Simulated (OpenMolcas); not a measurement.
**V³⁺ among point charges: CASSCF and CASPT2 levels and susceptibility**

How does a field of 4 point charges split the states of V³⁺, and what χT follows?

The numbers are computed with OpenMolcas 26.06 (state-averaged CASSCF and CASPT2, spin-orbit coupling by RASSI with atomic mean-field integrals), except any that are marked as measured or tabulated.

### 1 The atom as given

```
Species                           : V³⁺ (vanadium, Z = 23, 20 electrons)
Basis                             : ANO-RCC-VDZP [5s4p2d1f], 34 functions
Scalar Hamiltonian                : DKH2, point nucleus
Inactive shells                   : 1s 2s 2p 3s 3p
Active space                      : 2 electrons in 5 orbitals (3d)
Some configurations of this space : 3d2
Orbitals                          : optimised for each spin and parity, averaged over all roots
```

Outer shells as boxes (Hund's rule):

3d2
```
3d [↑ ][↑ ][  ][  ][  ]
```

The ion sits among 4 point charges of -1 e arranged as a tetrahedron (Td), 2 Å from the ion.

The work runs as a chain of OpenMolcas steps in one folder; each step below is one input file. Labels, J, g values, rates, χT and fits are worked out afterwards by a script from the matrices that RASSI stores.

### 2 One- and two-electron integrals

a.inp

```
&GATEWAY
Coord
1

V 0.0 0.0 0.0
Basis=ANO-RCC-VDZP
Group=NoSym
NoMove
AngMom=0.0 0.0 0.0
AMFI
XField
4 Angstrom 0
1.154701 1.154701 1.154701 -1.000000
1.154701 -1.154701 -1.154701 -1.000000
-1.154701 1.154701 -1.154701 -1.000000
-1.154701 -1.154701 1.154701 -1.000000
&SEWARD
```

Run with:

```
$ OMP_NUM_THREADS=1 MOLCAS_MEM=1689 MOLCAS_PROJECT=a pymolcas a.inp > a.log
```

The log of the run:

```text
Basis set label: V.ANO-RCC...5S4P2D1F.

      Electronic valence basis set:
      ------------------
      Associated Effective Charge  23.000000 au
      Associated Actual Charge     23.000000 au
      Nuclear Model: Point charge

      Shell  nPrim  nBasis  Cartesian Spherical Contaminant
         s      21       5        X
         p      15       4        X
         d      10       2                 X
         f       6       1                 X
                  Relativistic Douglas-Kroll-Hess integrals:
                    - DKH order of Hamiltonian: 2
                    - DKH order of Properties : 0
                  Atomic mean-field integrals
```

### 3 Reference wave functions, triplets, 10 roots

a.inp

```
&RASSCF
FileOrb=start.orb
Symmetry=1
Spin=3
nActEl=2 0 0
Inactive=9
Ras2=5
CIRoot=10 10 1
SDav=10
CIMx=300
Iter=120 100
PrWF=0.3
OrbListing=Nothing
MaxOrb=0
>>> COPY $Project.JobIph JOB001
```

start.orb holds the contracted functions of the basis, ordered by shell, or the orbitals of the step before.

The log of the run:

```text
Wave function specifications:
      -----------------------------

      Number of closed shell electrons          18
      Number of electrons in active shells       2
      Max number of holes in RAS1 space          0
      Max nr of electrons in RAS3 space          0
      Number of inactive orbitals                9
      Number of active orbitals                  5
      Number of secondary orbitals              20
      Spin quantum number                      1.0
      State symmetry                             1
Orbital specifications:
      -----------------------

      Symmetry species                           1
                                                 a
      Frozen orbitals                            0
      Inactive orbitals                          9
      Active orbitals                            5
      RAS1 orbitals                              0
      RAS2 orbitals                              5
      RAS3 orbitals                              0
      Secondary orbitals                        20
      Deleted orbitals                           0
      Number of basis functions                 34
      Number of CSFs                            10
      Number of root(s) required                10
      Iter CI   SX   CI       RASSCF       Energy    max ROT     max BLB   max BLB  Level Ln srch  Step   QN
          iter iter root      energy       change     param      element    value   shift minimum  type update
 Nr of preliminary CI iterations:   1
        1   1    6    0  -949.36179815    0.00E+00  -2.36E-01*   7  20 1 -3.25E-01*  0.14   0.00    SX    NO
        2   1    6    0  -949.52669232   -1.65E-01* -2.33E-02    8  21 1  1.19E-01*  0.34   0.00    SX    NO
        3   1    5    0  -949.53266939   -5.98E-03*  1.07E-02    5  22 1  9.84E-03*  0.29   0.00    SX    NO
        4   1    5    0  -949.53290121   -2.32E-04*  1.19E-03    8  21 1  4.78E-03*  0.30   0.00    SX    NO
        5   1    5    0  -949.53291224   -1.10E-05*  3.97E-04    9  22 1 -5.12E-04*  0.30   0.86    QN   YES
        6   1    4    0  -949.53291281   -5.67E-07*  4.86E-05    9  10 1  1.09E-04*  0.30   1.10    QN   YES
        7   1    3    0  -949.53291283   -1.77E-08*  1.26E-05    9  10 1  3.40E-05   0.30   1.24    QN   YES
        8   1    3    0  -949.53291283   -1.49E-09  -3.24E-06    9  10 1  4.02E-06   0.30   1.13    QN   YES
      Convergence after  8 iterations
        9   1    3    0  -949.53291283   -5.22E-11  -3.24E-06    9  22 1 -6.53E-07   0.30   1.13    QN   YES
      Natural orbitals and occupation numbers for root  1
      sym 1:   0.000000   0.000000   1.000000   0.000000   1.000000
      Natural orbitals and occupation numbers for root  2
      sym 1:  -0.000000   0.266436   0.266436   0.733564   0.733564
      Natural orbitals and occupation numbers for root  3
      sym 1:   0.895825   0.104175   0.895825  -0.000000   0.104175
::    RASSCF root number  1 Total energy:   -949.56169406
::    RASSCF root number  2 Total energy:   -949.55633788
::    RASSCF root number  3 Total energy:   -949.55633788
::    RASSCF root number  4 Total energy:   -949.55633788
::    RASSCF root number  5 Total energy:   -949.55210316
::    RASSCF root number  6 Total energy:   -949.55210316
::    RASSCF root number  7 Total energy:   -949.55210316
::    RASSCF root number  8 Total energy:   -949.48070370
::    RASSCF root number  9 Total energy:   -949.48070370
::    RASSCF root number 10 Total energy:   -949.48070370
```

### 4 Reference wave functions, singlets, 15 roots

a.inp

```
&RASSCF
FileOrb=start.orb
Symmetry=1
Spin=1
nActEl=2 0 0
Inactive=9
Ras2=5
CIRoot=15 15 1
SDav=15
CIMx=300
Iter=120 100
PrWF=0.3
OrbListing=Nothing
MaxOrb=0
>>> COPY $Project.JobIph JOB002
```

The log of the run:

```text
Wave function specifications:
      -----------------------------

      Number of closed shell electrons          18
      Number of electrons in active shells       2
      Max number of holes in RAS1 space          0
      Max nr of electrons in RAS3 space          0
      Number of inactive orbitals                9
      Number of active orbitals                  5
      Number of secondary orbitals              20
      Spin quantum number                      0.0
      State symmetry                             1
Orbital specifications:
      -----------------------

      Symmetry species                           1
                                                 a
      Frozen orbitals                            0
      Inactive orbitals                          9
      Active orbitals                            5
      RAS1 orbitals                              0
      RAS2 orbitals                              5
      RAS3 orbitals                              0
      Secondary orbitals                        20
      Deleted orbitals                           0
      Number of basis functions                 34
      Number of CSFs                            15
      Number of root(s) required                15
      Iter CI   SX   CI       RASSCF       Energy    max ROT     max BLB   max BLB  Level Ln srch  Step   QN
          iter iter root      energy       change     param      element    value   shift minimum  type update
 Nr of preliminary CI iterations:   1
        1   1    5    0  -949.46050574    0.00E+00   1.71E-02   12  25 1 -7.07E-03*  0.30   0.00    SX    NO
        2   1    5    0  -949.46111286   -6.07E-04*  9.04E-04    7  20 1 -7.42E-03*  0.29   0.00    SX    NO
        3   1    5    0  -949.46113803   -2.52E-05* -7.34E-04    3  20 1 -5.59E-04*  0.29   0.00    SX    NO
        4   1    4    0  -949.46113916   -1.13E-06*  3.88E-05    7  20 1 -3.19E-04*  0.29   0.00    SX    NO
        5   1    4    0  -949.46113921   -5.20E-08* -3.09E-05    3  20 1 -2.59E-05   0.29   0.96    QN   YES
        6   1    3    0  -949.46113921   -2.59E-09   2.60E-06    7  11 1 -3.03E-06   0.29   1.09    QN   YES
      Convergence after  6 iterations
        7   1    3    0  -949.46113921   -3.06E-11   2.60E-06    7  11 1 -9.09E-07   0.29   1.09    QN   YES
      Natural orbitals and occupation numbers for root  1
      sym 1:   0.716336   0.000321   0.716336   0.273964   0.293042
      Natural orbitals and occupation numbers for root  2
      sym 1:   0.716336   0.085176   0.716336   0.104254   0.377897
      Natural orbitals and occupation numbers for root  3
      sym 1:   0.000059   0.355707   0.645263   0.649361   0.349610
::    RASSCF root number  1 Total energy:   -949.49613996
::    RASSCF root number  2 Total energy:   -949.49613996
::    RASSCF root number  3 Total energy:   -949.49217142
::    RASSCF root number  4 Total energy:   -949.49217142
::    RASSCF root number  5 Total energy:   -949.49217142
::    RASSCF root number  6 Total energy:   -949.46166666
::    RASSCF root number  7 Total energy:   -949.46028380
::    RASSCF root number  8 Total energy:   -949.46028380
::    RASSCF root number  9 Total energy:   -949.46028380
::    RASSCF root number 10 Total energy:   -949.45859061
::    RASSCF root number 11 Total energy:   -949.45859061
::    RASSCF root number 12 Total energy:   -949.45665597
::    RASSCF root number 13 Total energy:   -949.45665597
::    RASSCF root number 14 Total energy:   -949.45665597
::    RASSCF root number 15 Total energy:   -949.31862680
```

### 5 RASSI: spin-orbit coupling between the states

a.inp

```
&RASSI
NrOfJobIphs=2 10 15
1 2 3 4 5 6 7 8 9 10
1 2 3 4 5 6 7 8 9 10 11 12 13 14 15
IphNames
JOB001
JOB002
EJob
SpinOrbit
DIPRint=1.0
SOCoupling=1000.0
Subsets=2
Property=9
'ANGMOM' 1 'ANGMOM' 2 'ANGMOM' 3 'MLTPL  1' 1 'MLTPL  1' 2 'MLTPL  1' 3
'AMFI' 1 'AMFI' 2 'AMFI' 3
SOProperty=3
'ANGMOM' 1 'ANGMOM' 2 'ANGMOM' 3
```

The log of the run:

```text
SPIN-FREE ENERGIES:
  (Shifted by EMIN (a.u.) =       -949.5616940595)

 SF State       Relative EMIN(au)   Rel lowest level(eV)    D:o, cm**(-1)      L_eff

     1             0.0000000000        0.0000000000              0.0000         3.0
     2             0.0053561782        0.1457490327           1175.5452         3.0
     3             0.0053561782        0.1457490327           1175.5452         3.0
     4             0.0053561782        0.1457490327           1175.5452         3.0
     5             0.0095908963        0.2609815846           2104.9584         3.0
     6             0.0095908963        0.2609815846           2104.9584         3.0
     7             0.0095908963        0.2609815846           2104.9584         3.0
    11             0.0655541026        1.7838180069          14387.4625         2.1
    12             0.0655541026        1.7838180069          14387.4625         2.1
    13             0.0695226391        1.8918073862          15258.4556         2.0
    14             0.0695226391        1.8918073862          15258.4556         2.0
    15             0.0695226391        1.8918073862          15258.4556         2.0
    10             0.0809903576        2.2038599032          17775.3289         1.0
     8             0.0809903576        2.2038599032          17775.3289         1.0
     9             0.0809903576        2.2038599032          17775.3289         1.0
    16             0.1000274034        2.7218843098          21953.4775         4.0
    17             0.1014102583        2.7595137088          22256.9791         4.0
    18             0.1014102583        2.7595137088          22256.9791         4.0
    19             0.1014102583        2.7595137088          22256.9791         4.0
    20             0.1031034469        2.8055877165          22628.5910         4.0
    21             0.1031034469        2.8055877165          22628.5910         4.0
    22             0.1050380916        2.8582320817          23053.1964         4.0
    23             0.1050380916        2.8582320817          23053.1964         4.0
    24             0.1050380916        2.8582320817          23053.1964         4.0
    25             0.2430672583        6.6141970504          53347.0969         0.0
     Dipole printing threshold changed to   1.00000000E+00

++ Dipole transition strengths (spin-free states):
   -----------------------------------------------
     for osc. strength at least  1.00000000E+00

  ( Max oscillator strength is only    5.3752295318810213E-006 )
--
Eigenvalues of complex Hamiltonian:
   -----------------------------------
  (Shifted by EMIN (a.u.) =       -949.5616940595)

 SO State       Relative EMIN(au)   Rel lowest level(eV)    D:o, cm**(-1)     J-value

     1            -0.0003764102        0.0000000000              0.0000         2.2
     2            -0.0003764102        0.0000000000              0.0000         2.3
     3            -0.0003764102        0.0000000000              0.0000         2.3
     4             0.0048641676        0.1426033862           1150.1739         2.4
     5             0.0048807117        0.1430535734           1153.8049         1.9
     6             0.0048807117        0.1430535734           1153.8049         2.2
     7             0.0052105268        0.1520283011           1226.1909         2.5
     8             0.0052105268        0.1520283011           1226.1909         2.7
     9             0.0052105268        0.1520283011           1226.1909         2.5
    10             0.0054156555        0.1576101360           1271.2115         2.7
    11             0.0054156555        0.1576101360           1271.2115         2.5
    12             0.0054156555        0.1576101360           1271.2115         2.5
    13             0.0090876695        0.2575307270           2077.1254         2.5
    14             0.0090876695        0.2575307270           2077.1254         2.5
    15             0.0090876695        0.2575307270           2077.1254         2.5
    16             0.0095261931        0.2694635627           2173.3702         3.1
    17             0.0095261931        0.2694635627           2173.3702         2.6
    18             0.0105036525        0.2960615886           2387.8978         3.5
    19             0.0105036525        0.2960615886           2387.8978         3.5
    20             0.0105036525        0.2960615886           2387.8978         2.0
    21             0.0110532344        0.3110164728           2508.5170         3.2
    22             0.0654777493        1.7919829685          14453.3174         1.4
    23             0.0654777493        1.7919829685          14453.3174         1.8
    24             0.0693868780        1.8983557815          15311.2720         1.8
    25             0.0693868780        1.8983557815          15311.2720         1.8
    26             0.0693868780        1.8983557815          15311.2720         1.0
    27             0.0799743505        2.1864555841          17634.9536         0.0
    28             0.0804998144        2.2007541837          17750.2796         0.6
    29             0.0804998144        2.2007541837          17750.2796         0.6
    30             0.0804998144        2.2007541837          17750.2796         1.0
    31             0.0815947001        2.2305475431          17990.5792         1.2
    32             0.0815947001        2.2305475431          17990.5792         1.9
    33             0.0816493284        2.2320340552          18002.5687         1.2
    34             0.0816493284        2.2320340552          18002.5687         1.7
    35             0.0816493284        2.2320340552          18002.5687         1.8
    36             0.1000383218        2.7324240579          22038.4863         3.2
    37             0.1014205786        2.7700371807          22341.8566         3.7
    38             0.1014205786        2.7700371807          22341.8566         1.8
    39             0.1014205786        2.7700371807          22341.8566         3.8
    40             0.1031156275        2.8161618096          22713.8768         2.8
    41             0.1031156275        2.8161618096          22713.8768         3.5
Weights of the five most important spin-orbit-free states for each spin-orbit state.

 SO State  Total energy (au)           Spin-free states, spin, and weights
 -------------------------------------------------------------------------------------------------------
    1        -0.000376       1 1.0  0.9355    4 1.0  0.0272    2 1.0  0.0261    3 1.0  0.0102    5 1.0  0.0003
    2        -0.000376       1 1.0  0.9355    2 1.0  0.0228    3 1.0  0.0222    4 1.0  0.0185    5 1.0  0.0004
    3        -0.000376       1 1.0  0.9355    3 1.0  0.0310    4 1.0  0.0178    2 1.0  0.0146    7 1.0  0.0003
    4         0.004864       4 1.0  0.3333    2 1.0  0.3333    3 1.0  0.3333    5 1.0  0.0000    7 1.0  0.0000
    5         0.004881       3 1.0  0.4935    4 1.0  0.1996    2 1.0  0.1556    5 1.0  0.0843    7 1.0  0.0604
    6         0.004881       2 1.0  0.4102    4 1.0  0.3662    6 1.0  0.0945    3 1.0  0.0723    7 1.0  0.0400
    7         0.005211       4 1.0  0.4378    3 1.0  0.4328    1 1.0  0.0630    6 1.0  0.0293    7 1.0  0.0204
    8         0.005211       2 1.0  0.4332    4 1.0  0.4198    1 1.0  0.0630    5 1.0  0.0295    7 1.0  0.0292
    9         0.005211       2 1.0  0.4374    3 1.0  0.4201    1 1.0  0.0630    6 1.0  0.0294    5 1.0  0.0202
   10         0.005416       4 1.0  0.4773    2 1.0  0.4691    3 1.0  0.0177    7 1.0  0.0172    5 1.0  0.0169
   11         0.005416       3 1.0  0.5137    4 1.0  0.4200    2 1.0  0.0303    6 1.0  0.0179    7 1.0  0.0095
   12         0.005416       2 1.0  0.4647    3 1.0  0.4326    4 1.0  0.0667    6 1.0  0.0162    5 1.0  0.0105
```

Time for these steps: 4.3 s (1 thread, shared host).

Spin-free states, with their symmetry labels:

| state | degeneracy | E (cm-1) | free-ion L (%) |
| --- | --- | --- | --- |
| 3A2 | 1 | 0 | F (100) |
| 3T2 | 3 | 1176 | F (100) |
| 3T1 | 3 | 2105 | F (100) |
| 1E | 2 | 14387 | D (98) |
| 1T2 | 3 | 15258 | D (99) |
| 3T1 | 3 | 17775 | P (100) |
| 1A1 | 1 | 21953 | G (100) |
| 1T1 | 3 | 22257 | G (100) |
| 1E | 2 | 22629 | G (98) |
| 1T2 | 3 | 23053 | G (99) |
| 1A1 | 1 | 53347 | S (100) |

With spin-orbit coupling:

| E (cm-1) | Degeneracy | Label | 2S+1 |
| --- | --- | --- | --- |
| 0.0 | 3 | T2 | 3 |
| 1150 | 1 | A2 | 3 |
| 1154 | 2 | E | 3 |
| 1226 | 3 | T2 | 3 |
| 1271 | 3 | T1 | 3 |
| 2077 | 3 | T2 | 3 |
| 2173 | 2 | E | 3 |
| 2388 | 3 | T1 | 3 |
| 2509 | 1 | A1 | 3 |
| 14453 | 2 | E | 1 |
| 15311 | 3 | T2 | 1 |
| 17635 | 1 | A1 | 3 |
| 17750 | 3 | T1 | 3 |
| 17991 | 2 | E | 3 |
| 18003 | 3 | T2 | 3 |
| 22038 | 1 | A1 | 1 |
| 22342 | 3 | T1 | 1 |
| 22714 | 2 | E | 1 |
| 23138 | 3 | T2 | 1 |
| 53437 | 1 | A1 | 1 |

Powder χT (cm³ K/mol): 0.39 at 2 K, 0.40 at 5 K, 0.41 at 10 K, 0.42 at 20 K, 0.47 at 50 K, 0.55 at 100 K, 0.63 at 150 K, 0.71 at 200 K, 0.79 at 250 K, 0.87 at 300 K.

A ligand-field fit to the states below 45000 cm-1 gives 10Dq = -1206 cm-1, B = 1086 cm-1 and C = 4046 cm-1 (C/B = 3.73), with a deviation of 43 cm-1.

Orbitals of the lowest block (energies include the constant potential of the surroundings):

| shell | space | energy (hartree) | mean occupation | ⟨r²⟩ (bohr²) |
| --- | --- | --- | --- | --- |
| 1s | inactive | -203.0902 | 2.000 | 0.00589 |
| 2s | inactive | -24.4062 | 2.000 | 0.111 |
| 2p | inactive | -20.3123 | 6.000 | 0.0916 |
| 3s | inactive | -3.4122 | 2.000 | 1.03 |
| 3p | inactive | -2.2014 | 6.000 | 1.17 |
| 3d | RAS2 |  | 2.000 | 1.71 |

(Part 1 of 2 ends here.)

Run times: of two timed runs behind this, the shorter took 1.8 s of wall time and the longer 4.3 s, on one thread (processor not recorded).
